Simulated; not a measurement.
# NbTc (Cmmm): convergence with k mesh

Aim: find how far k mesh must go before the results for NbTc settle, at r2SCAN. This setting moves, with any that are tied to it; all else stays.

All numbers are computed with an electronic-structure code; they aren't measurements. Logs are shortened: lines on timing, memory, paths and dates and some standing lists are left out, and cuts for length are marked.

### 1 The crystal as given

It takes space group Cmmm (No. 65, orthorhombic). The conventional cell has a = 3.187 Å, b = 4.597 Å, c = 4.414 Å, α = 90.00°, β = 90.00°, γ = 90.00°. Around Tc (site symmetry mmm) lie 4 Nb at 2.72 Å and 4 Tc at 2.80 Å. Nb (site symmetry mmm) has 4 Tc at 2.72 Å and 4 Nb at 2.80 Å as nearest neighbours.

The cell comes from a database or a generator and needn't be the stable form of this composition.

### 2 With k mesh 3 × 3 × 2

Input file input.yaml:

```yaml
crystal:
  lattice:
    - [1.59333254, -2.2983910821, 0.0]
    - [1.59333254, 2.2983910821, 0.0]
    - [0.0, 0.0, 4.4144726271]
  atoms:
    - { symbol: Tc, position: [0.5, 0.5, 0.5] }
    - { symbol: Nb, position: [0.0, 0.0, 0.0] }
hamiltonian:
  xc: r2scan
  pseudopotentials: { kind: paw_fr }
magnetization:
  noncollinear: true
  spin_orbit: true
kpoints:
  mp_grid: { grid: [3, 3, 2] }
scf:
  occupations: { method: fermi_dirac, width: 0.05 }
output:
  forces: true
  stress: true
  eigenvalues: true
```

Potentials or basis: built-in PAW earlier set.

The run is started by

```
$ dft run input.yaml --threads 2 --pin off --max-ram 5632MiB --backend cpu --events-out ev --progress --plain --runs-dir out
```

Run time: 3 s. Hardware: 2 threads of Arm Neoverse V2, shared host; peak memory 0.45 GiB.

What came out:

* Free energy: -9961.1216 eV
* Pressure: 1.4 GPa
* Band gap on the k mesh: none (metal or under the smearing width)

### 3 With k mesh 4 × 4 × 3

input.yaml: that of step 2 with these lines changed.

```diff
@@ -15,3 +15,3 @@
 kpoints:
-  mp_grid: { grid: [3, 3, 2] }
+  mp_grid: { grid: [4, 4, 3] }
 scf:
```

Potentials or basis: built-in PAW earlier set.

The run is started by

```
$ dft run input.yaml --threads 2 --pin off --max-ram 5632MiB --backend cpu --events-out ev --progress --plain --runs-dir out
```

It took 4.2 s on 2 threads of Arm Neoverse V2, shared host; peak memory 0.48 GiB.

What came out:

```
Free energy            : -9961.3688 eV
Pressure               : -2.7 GPa
Band gap on the k mesh : none (metal or under the smearing width)
```

### 4 With k mesh 5 × 5 × 3

input.yaml: that of step 3 with these lines changed.

```diff
@@ -15,3 +15,3 @@
 kpoints:
-  mp_grid: { grid: [4, 4, 3] }
+  mp_grid: { grid: [5, 5, 3] }
 scf:
```

The run is started by

```
$ dft run input.yaml --threads 2 --pin off --max-ram 5632MiB --backend cpu --events-out ev --progress --plain --runs-dir out
```

It took 4.7 s on 2 threads of Arm Neoverse V2, shared host; peak memory 0.5 GiB.

Results:

- Free energy: -9961.3798 eV
- Pressure: -3.3 GPa
- Band gap on the k mesh: none (metal or under the smearing width)

### 5 With k mesh 6 × 6 × 4

input.yaml: that of step 4 with these lines changed.

```diff
@@ -15,3 +15,3 @@
 kpoints:
-  mp_grid: { grid: [5, 5, 3] }
+  mp_grid: { grid: [6, 6, 4] }
 scf:
```

The run is started by

```
$ dft run input.yaml --threads 2 --pin off --max-ram 5632MiB --backend cpu --events-out ev --progress --plain --runs-dir out
```

Wall time 8.9 s (2 threads of Arm Neoverse V2, shared host); peak memory 0.54 GiB.

Results:

* Free energy: -9961.3890 eV
* Pressure: -1.9 GPa
* Band gap on the k mesh: none (metal or under the smearing width)

### 6 With k mesh 7 × 7 × 5

input.yaml: that of step 5 with these lines changed.

```diff
@@ -15,3 +15,3 @@
 kpoints:
-  mp_grid: { grid: [6, 6, 4] }
+  mp_grid: { grid: [7, 7, 5] }
 scf:
```

Potentials or basis: built-in PAW earlier set.

The run is started by

```
$ dft run input.yaml --threads 2 --pin off --max-ram 5632MiB --backend cpu --events-out ev --progress --plain --runs-dir out
```

It took 10 s on 2 threads of Arm Neoverse V2, shared host; peak memory 0.56 GiB.

Results (log left out):

| Property | Result |
| --- | --- |
| Free energy | -9961.3985 eV |
| Pressure | -2.6 GPa |
| Band gap on the k mesh | none (metal or under the smearing width) |

### 7 With k mesh 9 × 9 × 6

input.yaml: that of step 6 with these lines changed.

```diff
@@ -15,3 +15,3 @@
 kpoints:
-  mp_grid: { grid: [7, 7, 5] }
+  mp_grid: { grid: [9, 9, 6] }
 scf:
```

The run is started by

```
$ dft run input.yaml --threads 2 --pin off --max-ram 5632MiB --backend cpu --events-out ev --progress --plain --runs-dir out
```

It took 20 s on 2 threads of Arm Neoverse V2, shared host; peak memory 0.64 GiB.

Results (log left out):

```
Free energy            : -9961.3958 eV
Pressure               : -2.7 GPa
Band gap on the k mesh : none (metal or under the smearing width)
```

### 8 With k mesh 11 × 11 × 7

input.yaml: that of step 7 with these lines changed.

```diff
@@ -15,3 +15,3 @@
 kpoints:
-  mp_grid: { grid: [9, 9, 6] }
+  mp_grid: { grid: [11, 11, 7] }
 scf:
```

The run is started by

```
$ dft run input.yaml --threads 2 --pin off --max-ram 5632MiB --backend cpu --events-out ev --progress --plain --runs-dir out
```

Run time: 29 s. Hardware: 2 threads of Arm Neoverse V2, shared host; peak memory 0.71 GiB.

It converged, with:

- Free energy: -9961.3839 eV
- Pressure: -2.6 GPa
- Band gap on the k mesh: none (metal or under the smearing width)

### 9 With k mesh 14 × 14 × 8

input.yaml: that of step 8 with these lines changed.

```diff
@@ -15,3 +15,3 @@
 kpoints:
-  mp_grid: { grid: [11, 11, 7] }
+  mp_grid: { grid: [14, 14, 8] }
 scf:
```

Potentials or basis: built-in PAW earlier set.

The run is started by

```
$ dft run input.yaml --threads 2 --pin off --max-ram 5632MiB --backend cpu --events-out ev --progress --plain --runs-dir out
```

Wall time 53 s (2 threads of Arm Neoverse V2, shared host); peak memory 0.96 GiB.

It converged, with:

```yaml
Free_energy: -9961.3908 eV
Pressure: -2.5 GPa
Band_gap_on_the_k_mesh: none (metal or under the smearing width)
```

### 10 With k mesh 16 × 16 × 10

input.yaml: that of step 9 with these lines changed.

```diff
@@ -15,3 +15,3 @@
 kpoints:
-  mp_grid: { grid: [14, 14, 8] }
+  mp_grid: { grid: [16, 16, 10] }
 scf:
```

Potentials or basis: built-in PAW earlier set.

The run is started by

```
$ dft run input.yaml --threads 2 --pin off --max-ram 5632MiB --backend cpu --events-out ev --progress --plain --runs-dir out
```

What it wrote:

```text
Warning: RAYON_NUM_THREADS=2 ignored (pool sized by the plan → 2); use --threads N
Engine: dft, aarch64-unknown-linux-gnu
Pseudopotentials: kind: paw_fr
Pseudopotential: Tc, paw, valence charge 15, recommended cutoff 500 eV (normal), Tc.paw
Pseudopotential: Nb, paw_fr, valence charge 13, recommended cutoff 500 eV (meta_gga), Nb.paw#standard-fr
Functional definition: r2SCAN
  parameter k0 = 0.174
  parameter k1 = 0.065
  parameter a1 = 4.9479
  exchange = r2scan_x(k0 = k0, k1 = k1, a1 = a1)
  correlation = r2scan_c
non-collinear run that drives no moment, with spin-orbit: no starting moment large enough to seed its density (crystal.atoms[].spin), no starting occupations that ask for one, no magnetisation constraint and no magnetic field, so the semilocal B_xc is pinned to zero
Crystal: 2 atoms, lattice volume = 32.332 Å³
Basis set: ecut = 500 eV, 801 PW (Γ), exchange–correlation on 96×96×144 points (64 copies of the dense FFT grid, shifted against one another)
Bands: 36, of which v1, the nominal top of the filled ones, is band 28 counted from 1 (27 counted from 0)
Symmetry: 8 space group operations + 8 with time reversal
Magnetic group: BNS 65.482 (UNI 580), of the structure as read, at distance tolerance 3.2e-5 Å
k-points: 438 of 2560
Projection manifold: j_resolved (fully-relativistic pseudo-atomic orbitals)
Non-local potential: Tc, projectors of the file, resolved by j, l = 0: 3, l = 1: 6, l = 2: 4, l = 3: 4
Non-local potential: Nb, projectors of the file, l = 0: 3, l = 1: 4, l = 2: 4, l = 3: 2
PAW form: soft (Blöchl's): semilocal exchange-correlation on the pseudo side does not see the compensation charge
PAW frozen core: Tc, regenerated for the run's functional (the file was generated under x = pbe(κ = 0.804, μ = 0.2195149727645171), c = pbe(β = 0.06672455060314922))
PAW frozen core: Nb, regenerated for the run's functional (the file was generated under x = pbe(κ = 0.804, μ = 0.2195149727645171), c = pbe(β = 0.06672455060314922))
PAW one-centre angular grid: Tc, 590 points (default); XC on 224 Gauss nodes
PAW one-centre angular grid: Nb, 590 points (default); XC on 160 Gauss nodes
Initial density: superposition of atomic densities (chi_scale 0.1, normalization cell, long waves kept (reshape's long-wave potential 0.00 eV rms))
Initial wavefunctions: pseudopotential atomic-orbital guess
Functional: x = r2scan, c = r2scan; τ floored in thin density (d = 2e-4 eV/Å³)
SCF iter   1: F=—  HF=-9962.015777 eV  |F-HF|=—  |Δ(HF+E_count)|=         —  Δρ=8.05e-2  dr2=3.01e0  dr2_τ=2.47e-2  dr2_m=0.00e0 (ungated)  ethr=3.10e-3  |M|=0.00e0 ∫|m|=0.00e0 μB  |m|>n=0.0e0 m-floor=0.0e0 τ_xc=0.0e0  β_m=0.30  ⟨swp⟩=6.4  Hψ=35924  notcnv=0  defer=4
preconditioner: auto → none  [metal: Δε(μ)=0.014 eV  Ē_g=5.239 eV  σ=0.050 eV  W_gap=0.07  n_scr=6 (ndim 8)  ℏωp=22.6 eV  f_vac=0.000  D(μ)=1.38/eV (n_scr^D=8)  sad-step TF]
SCF iter   2: F=—  HF=-9961.600226 eV  |F-HF|=—  |Δ(HF+E_count)|=   4.16e-1  Δρ=5.78e-2  dr2=1.14e0  dr2_τ=1.55e-2  dr2_m=0.00e0 (ungated)  ethr=3.10e-3  |M|=0.00e0 ∫|m|=0.00e0 μB  |m|>n=0.0e0 m-floor=0.0e0 τ_xc=0.0e0  β_m=0.57  ⟨swp⟩=2.1  Hψ=11256  notcnv=0  defer=560
SCF iter   3: F=—  HF=-9962.142983 eV  |F-HF|=—  |Δ(HF+E_count)|=   5.43e-1  Δρ=9.64e-2  dr2=8.62e0  dr2_τ=2.55e-1  dr2_m=0.00e0 (ungated)  ethr=3.10e-3  |M|=0.00e0 ∫|m|=0.00e0 μB  |m|>n=0.0e0 m-floor=0.0e0 τ_xc=0.0e0  β_m=0.27  ⟨swp⟩=2.6  Hψ=16416  notcnv=0  defer=566  recentre
SCF iter   4: F=—  HF=-9961.394952 eV  |F-HF|=—  |Δ(HF+E_count)|=   7.48e-1  Δρ=2.21e-2  dr2=1.30e-1  dr2_τ=2.41e-3  dr2_m=0.00e0 (ungated)  ethr=3.10e-3  |M|=0.00e0 ∫|m|=0.00e0 μB  |m|>n=0.0e0 m-floor=0.0e0 τ_xc=0.0e0  β_m=0.45  ⟨swp⟩=2.2  Hψ=14057  notcnv=0  defer=540
SCF iter   5: F=—  HF=-9961.394144 eV  |F-HF|=—  |Δ(HF+E_count)|=   8.08e-4  Δρ=5.42e-3  dr2=9.31e-3  dr2_τ=1.05e-3  dr2_m=0.00e0 (ungated)  ethr=4.65e-4  |M|=0.00e0 ∫|m|=0.00e0 μB  |m|>n=0.0e0 m-floor=0.0e0 τ_xc=0.0e0  β_m=0.41  ⟨swp⟩=2.0  Hψ=15233  notcnv=0  defer=544
SCF iter   6: F=—  HF=-9961.392348 eV  |F-HF|=—  |Δ(HF+E_count)|=   1.80e-3  Δρ=2.06e-3  dr2=1.33e-3  dr2_τ=3.70e-5  dr2_m=0.00e0 (ungated)  ethr=3.32e-5  |M|=0.00e0 ∫|m|=0.00e0 μB  |m|>n=0.0e0 m-floor=0.0e0 τ_xc=0.0e0  β_m=0.67  ⟨swp⟩=2.1  Hψ=10905  notcnv=0  defer=544
SCF iter   7: F=—  HF=-9961.392290 eV  |F-HF|=—  |Δ(HF+E_count)|=   5.79e-5  Δρ=3.02e-4  dr2=3.03e-5  dr2_τ=6.88e-7  dr2_m=0.00e0 (ungated)  ethr=4.76e-6  |M|=0.00e0 ∫|m|=0.00e0 μB  |m|>n=0.0e0 m-floor=0.0e0 τ_xc=0.0e0  β_m=0.79  ⟨swp⟩=2.1  Hψ=10553  notcnv=0  defer=544
SCF iter   8: F=—  HF=-9961.392293 eV  |F-HF|=—  |Δ(HF+E_count)|=   3.42e-6  Δρ=5.20e-5  dr2=4.64e-7  dr2_τ=3.32e-8  dr2_m=0.00e0 (ungated)  ethr=1.08e-7  |M|=0.00e0 ∫|m|=0.00e0 μB  |m|>n=0.0e0 m-floor=0.0e0 τ_xc=0.0e0  β_m=0.76  ⟨swp⟩=2.1  Hψ=10548  notcnv=0  defer=544
SCF iter   9: F=-9961.392293 eV  HF=-9961.392293 eV  |F-HF|=7.03e-9  |Δ(HF+E_count)|=   1.15e-7  Δρ=9.06e-6  dr2=1.82e-8  dr2_τ=9.93e-10  dr2_m=0.00e0 (ungated)  ethr=3.57e-10  |M|=0.00e0 ∫|m|=0.00e0 μB  |m|>n=0.0e0 m-floor=0.0e0 τ_xc=0.0e0  ⟨swp⟩=7.6  Hψ=35245  notcnv=0
SCF 1 converged in 9 iterations: F = -9961.392293 eV  dr2 = 1.82e-8
SCF converged after 9 iterations
Magnetization: |M| = 0.0000 μB,  M = (+0.0000, +0.0000, +0.0000) μB
Absolute magnetization: 0.0000 μB (∫|m|)
  site 0: m = (+0.0000, +0.0000, +0.0000) μB, |m| = 0.0000 μB  (R = 1.12 Å)
  site 1: m = (+0.0000, +0.0000, +0.0000) μB, |m| = 0.0000 μB  (R = 1.12 Å)
Free energy (F): -9961.392293 eV
Harris-Foulkes:  -9961.392293 eV  (|F-HF|=7.03e-9)
Internal energy: -9961.380295 eV  (E = F + TS)
E sigma→0 (E₀):  -9961.386294 eV
Entropy (-TS):   -0.011999 eV (-5.999 meV/atom)
Fermi energy:    20.145852 eV
--- Per-component energies (eV) ---
  E_band       = -155.039866
  E_kinetic    = 1016.422244
  E_local      = -1931.370665  (includes V_loc(G=0)·N_el)
  E_nonlocal   = 402.949017
  E_hartree    = 557.534685
  E_xc         = -403.969695
  E_vxc        = -568.476868  (∫ρ·V_xc dr)
  E_paw        = -6371.941862  (= ΣΔE_a)
  E_vpaw       = -226.906533  (= ΣTr[D̂ρ^β])
  E_aug_tail   = -0.000023  (compensation charges beyond the density's cutoff)
  E_vtau       = 37.272526  (kinetic-family band-sum trace: ∫τ·v_τ [+ j·A + Jᵃ·Aᵃ] dr)
  E_ewald      = -3230.568485
  E_core_change = -0.435509  (= ΣΔE_core)
  E_smearing   = -0.011999  (= −TS)
  E_closure    = 0.000000  (closes the sum)
  Σ components = -9961.392293   (vs F -9961.392293, Δ=0.00e0)
--- Forces (eV/Å), atoms counted from 1 ---
  atom   1  Tc     0.00000000     0.00000000     0.00000000
  atom   2  Nb     0.00000000     0.00000000     0.00000000
  max |Σ_I F_I| component: 0.00e0 eV/Å
--- Stress (GPa, compression-positive) ---
       -2.931257       0.000000       0.000000
        0.000000      -1.517665       0.000000
        0.000000       0.000000      -3.444878
  P = ⅓ Tr σ = -2.6313 GPa (-26.313 kbar)
--- Band table (eV; the first three rows and the last of 438) ---
  k-point 0: bands = ["-48.9133", "-48.9133", "-36.4984", "-36.4984", "-22.0103", "-22.0103", "-19.2309", "-19.2309", "-18.9465", "-18.9465", "-12.8941", "-12.8941", "-10.9222", "-10.9222", "-10.4437", "-10.4437", "12.7938", "12.7938", "14.8938", "14.8938", "16.8230", "16.8230", "18.4265", "18.4265", "18.7954", "18.7954", "19.5484", "19.5484", "20.9953", "20.9953", "21.2124", "21.2124", "22.1629", "22.1629", "23.1476", "23.1476"]
  k-point 1: bands = ["-48.9132", "-48.9132", "-36.4990", "-36.4990", "-22.0088", "-22.0088", "-19.2272", "-19.2272", "-18.9462", "-18.9462", "-12.8994", "-12.8994", "-10.9285", "-10.9285", "-10.4443", "-10.4443", "12.9118", "12.9118", "14.9409", "14.9409", "16.8588", "16.8588", "18.5256", "18.5256", "18.8141", "18.8141", "19.4856", "19.4856", "20.9799", "20.9799", "21.0056", "21.0056", "21.9717", "21.9717", "23.0804", "23.0804"]
  k-point 2: bands = ["-48.9131", "-48.9131", "-36.5004", "-36.5004", "-22.0049", "-22.0049", "-19.2177", "-19.2177", "-18.9454", "-18.9454", "-12.9132", "-12.9132", "-10.9448", "-10.9448", "-10.4458", "-10.4458", "13.2511", "13.2511", "15.0657", "15.0657", "16.9606", "16.9606", "18.7915", "18.7915", "18.8733", "18.8733", "19.3154", "19.3154", "20.4579", "20.4579", "20.9454", "20.9454", "21.4908", "21.4908", "22.9103", "22.9103"]
  k-point 437: bands = ["-48.7935", "-48.7935", "-36.2089", "-36.2089", "-22.2541", "-22.2541", "-19.5128", "-19.5128", "-19.2449", "-19.2449", "-13.4725", "-13.4725", "-11.5806", "-11.5806", "-11.0973", "-11.0973", "15.8011", "15.8011", "16.3405", "16.3405", "16.6740", "16.6740", "17.1945", "17.1945", "18.6817", "18.6817", "19.6096", "19.6096", "20.4607", "20.4607", "21.7880", "21.7880", "22.7219", "22.7219", "26.2110", "26.2110"]
```

Wall time 80 s (2 threads of Arm Neoverse V2, shared host); peak memory 1.2 GiB.

Results:

| Quantity | Value |
| --- | --- |
| Free energy | -9961.3923 eV |
| Pressure | -2.6 GPa |
| Band gap on the k mesh | none (metal or under the smearing width) |

### 11 Summary

```tsv
k mesh	energy less the tightest run, at zero smearing (meV/atom)	pressure (GPa)	SCF cycles	CPU time (s)	peak memory (GiB)
3 × 3 × 2	136.21	1.37	9	5.7	0.45
4 × 4 × 3	12.66	-2.74	10	8.2	0.48
5 × 5 × 3	8.09	-3.28	9	9	0.5
6 × 6 × 4	1.90	-1.92	10	17	0.54
7 × 7 × 5	-3.78	-2.61	9	20	0.56
9 × 9 × 6	-1.74	-2.70	9	39	0.64
11 × 11 × 7	4.60	-2.65	9	58	0.71
14 × 14 × 8	0.76	-2.52	9	110	0.96
16 × 16 × 10	0.00	-2.63	9	160	1.2
```

Against the tightest run, the energy stays within 1 meV/atom from 14 × 14 × 8 on. Not settled before the last step: the pressure (to 0.1 GPa). Meshes of other sizes hit other points, so gaps and Fermi surfaces needn't settle smoothly. The tightest run that finished is the yardstick and may itself not be fully converged.

Caveats: the PAW data sets come from PBE, with cores solved anew for the run's functional, which leaves a small shift of forces and pressure.
